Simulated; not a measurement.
# ZrO2: properties at the relaxed cell, part 2 of 2

The task, for ZrO2: compare with the cell as listed and compute the optical spectrum.

DFT r2SCAN, scalar-relativistic, plane waves, PAW.

## Step 4: Dielectric function, independent particles

input.yaml reads:

```yaml
crystal:
  lattice:
    - [5.0992851471, 0.0, 0.0]
    - [0.0, 10.0925780136, 0.0]
    - [0.0, 0.0, 5.2701947953]
  atoms:
    - { symbol: Zr, position: [0.7529963863, 0.3844371761, 0.965878333] }
    - { symbol: Zr, position: [0.2470036137, 0.8844371761, 0.534121667] }
    - { symbol: Zr, position: [0.7470036137, 0.6155628239, 0.465878333] }
    - { symbol: Zr, position: [0.2529963863, 0.1155628239, 0.034121667] }
    - { symbol: Zr, position: [0.2470036137, 0.6155628239, 0.034121667] }
    - { symbol: Zr, position: [0.7529963863, 0.1155628239, 0.465878333] }
    - { symbol: Zr, position: [0.2529963863, 0.3844371761, 0.534121667] }
    - { symbol: Zr, position: [0.7470036137, 0.8844371761, 0.965878333] }
    - { symbol: O, position: [0.627591636, 0.2895918222, 0.6258080549] }
    - { symbol: O, position: [0.372408364, 0.7895918222, 0.8741919451] }
    - { symbol: O, position: [0.872408364, 0.7104081778, 0.1258080549] }
    - { symbol: O, position: [0.127591636, 0.2104081778, 0.3741919451] }
    - { symbol: O, position: [0.372408364, 0.7104081778, 0.3741919451] }
    - { symbol: O, position: [0.627591636, 0.2104081778, 0.1258080549] }
    - { symbol: O, position: [0.127591636, 0.2895918222, 0.8741919451] }
    - { symbol: O, position: [0.872408364, 0.7895918222, 0.6258080549] }
    - { symbol: O, position: [0.9977788236, 0.4778003708, 0.2611878189] }
    - { symbol: O, position: [0.0022211764, 0.9778003708, 0.2388121811] }
    - { symbol: O, position: [0.5022211764, 0.5221996292, 0.7611878189] }
    - { symbol: O, position: [0.4977788236, 0.0221996292, 0.7388121811] }
    - { symbol: O, position: [0.0022211764, 0.5221996292, 0.7388121811] }
    - { symbol: O, position: [0.9977788236, 0.0221996292, 0.7611878189] }
    - { symbol: O, position: [0.4977788236, 0.4778003708, 0.2388121811] }
    - { symbol: O, position: [0.5022211764, 0.9778003708, 0.2611878189] }
basis:
  ecutwfc: 500
kpoints:
  mp_grid: { grid: [6, 4, 4] }
hamiltonian:
  xc: r2scan
scf:
  occupations: { method: gaussian, width: 0.02 }
  n_extra_bands: 96
output:
  forces: false
  stress: false
  eigenvalues: true
  optics: { e_range: [0, 14], sigma: 0.1, nscf_kmesh: { grid: [9, 6, 6] } }
checkpoint:
  read: start.run
  write: ck
  compress: false
  write_wavefunctions: false
  write_every: 100000
```

Started as:

```console
$ dft run input.yaml --threads 4 --pin off --max-ram 10240MiB --backend cpu --events-out ev --progress --plain --runs-dir out
```

Log:

```text
Warning: RAYON_NUM_THREADS=4 ignored (pool sized by the plan → 4); use --threads N
scf.n_extra_bands = 96 over 96 filled bands (N_el = 192.0): the run solves 192 bands
Engine: dft, x86_64-unknown-linux-gnu
Pseudopotentials: kind: paw
Pseudopotential: Zr, paw, valence charge 12, recommended cutoff 500 eV (meta_gga), Zr.paw
Pseudopotential: O, paw, valence charge 6, recommended cutoff 500 eV (meta_gga), O.paw
Functional definition: r2SCAN
  parameter k0 = 0.174
  parameter k1 = 0.065
  parameter a1 = 4.9479
  exchange = r2scan_x(k0 = k0, k1 = k1, a1 = a1)
  correlation = r2scan_c
Crystal: 24 atoms, lattice volume = 271.230 Å³
Basis set: ecut = 500 eV, 6917 PW (Γ), exchange–correlation on 160×300×160 points (64 copies of the dense FFT grid, shifted against one another)
Bands: 192, of which v1, the nominal top of the filled ones, is band 96 counted from 1 (95 counted from 0)
Symmetry: 8 space group operations
Space group: Pbca (ITA 61), of the structure as read, at distance tolerance 6.5e-5 Å
k-points: 36 of 96
Non-local potential: Zr, projectors of the file, l = 0: 3, l = 1: 2, l = 2: 2, l = 3: 2
Non-local potential: O, projectors of the file, l = 0: 2, l = 1: 2, l = 2: 1
PAW form: soft (Blöchl's): semilocal exchange-correlation on the pseudo side does not see the compensation charge
PAW frozen core: Zr, regenerated for the run's functional (the file was generated under x = pbe(κ = 0.804, μ = 0.2195149727645171), c = pbe(β = 0.06672455060314922))
PAW frozen core: O, regenerated for the run's functional (the file was generated under x = pbe(κ = 0.804, μ = 0.2195149727645171), c = pbe(β = 0.06672455060314922))
PAW one-centre angular grid: Zr, 590 points (default); XC on 160 Gauss nodes
PAW one-centre angular grid: O, 302 points (default); XC on 160 Gauss nodes
Initial density: read from a saved state, or passed on in memory by an earlier SCF of this step, an earlier step, the calling program or the single point that the run made first
Stability of the state it starts from, as read at its close in the unpolarized treatment: not read negative (Ritz values of 1 − χ₀K, real part plus size of imaginary part, from 0.97 to 1.2, by its mixing steps under the symmetry group of the SCF that read it)
Initial wavefunctions: pseudopotential atomic-orbital guess
Functional: x = r2scan, c = r2scan; τ floored in thin density (d = 2e-4 eV/Å³)
iter 1 solved again at ethr=9.50e-9 eV; its pass at ethr=3.10e-3 eV (dr2=1.82e-5 eV) is discarded
SCF iter   1: F=—  HF=-42705.499478 eV  |F-HF|=—  |Δ(HF+E_count)|=         —  Δρ=3.30e-6  dr2=2.82e-8  dr2_τ=1.08e-9  ethr=9.50e-9  ⟨swp⟩=6.7  Hψ=53263  notcnv=0
preconditioner: auto → Resta (q_TF=auto, 2.576 Å⁻¹)  ε∞=2.4  [insulator: Δε(μ)=4.301 eV  Ē_g=25.353 eV  σ=0.020 eV  W_gap=1.00  n_scr=76 (ndim 8)  ℏωp=29.9 eV  f_vac=0.000  D(μ)=0.00/eV (n_scr^D=0)  ε∞_Penn≈2.4]
SCF iter   2: F=—  HF=-42705.498906 eV  |F-HF|=—  |Δ(HF+E_count)|=   5.72e-4  Δρ=1.38e-6  dr2=2.80e-9  dr2_τ=1.28e-9  ethr=1.47e-11  ⟨swp⟩=2.1  Hψ=10533  notcnv=0
SCF iter   3: F=—  HF=-42705.498906 eV  |F-HF|=—  |Δ(HF+E_count)|=   1.09e-9  Δρ=6.87e-7  dr2=9.57e-10  dr2_τ=1.18e-10  ethr=1.46e-12  ⟨swp⟩=2.1  Hψ=8773  notcnv=0
SCF iter   4: F=—  HF=-42705.498906 eV  |F-HF|=—  |Δ(HF+E_count)|=  5.24e-10  Δρ=3.26e-7  dr2=1.82e-10  dr2_τ=2.23e-11  ethr=1.00e-12  ⟨swp⟩=1.0  Hψ=6469  notcnv=0
SCF iter   5: F=—  HF=-42705.498906 eV  |F-HF|=—  |Δ(HF+E_count)|=  1.09e-10  Δρ=9.44e-8  dr2=1.49e-11  dr2_τ=2.64e-12  ethr=1.00e-12  ⟨swp⟩=1.0  Hψ=6469  notcnv=0
SCF iter   6: F=-42705.498906 eV  HF=-42705.498906 eV  |F-HF|=1.46e-11  |Δ(HF+E_count)|=  7.28e-12  Δρ=2.13e-8  dr2=6.24e-13  dr2_τ=9.42e-14  ethr=1.00e-12  ⟨swp⟩=3.9  Hψ=14689  notcnv=0
SCF 1 converged in 6 iterations: F = -42705.498906 eV  dr2 = 6.24e-13
NSCF: frozen V_eff on 80 k-points
Optics k sum: 0 of 80 k-points
[...]
```

Run time: 12 min. Hardware: 4 threads of Intel Xeon 6975P-C (Granite Rapids), shared host.

start.run is the saved state of the run that this one goes on from.

Time ran out before the run ended; nothing from it is used below.

## Step 5: Results

This closing draws on all 2 parts.

```
                  quantity                                                       value
               listed cell  0.0 meV/atom above the relaxed cell, -0.1 GPa, gap 4.30 eV
listed cell, atoms relaxed  0.0 meV/atom above the relaxed cell, -0.1 GPa, gap 4.30 eV
```

**Reading.** The listed cell costs 0.0 meV/atom and carries a pressure of -0.1 GPa at this level.

These are semilocal Kohn-Sham gaps, which aren't the measured quantity. Such gaps usually fall short of the measured ones.
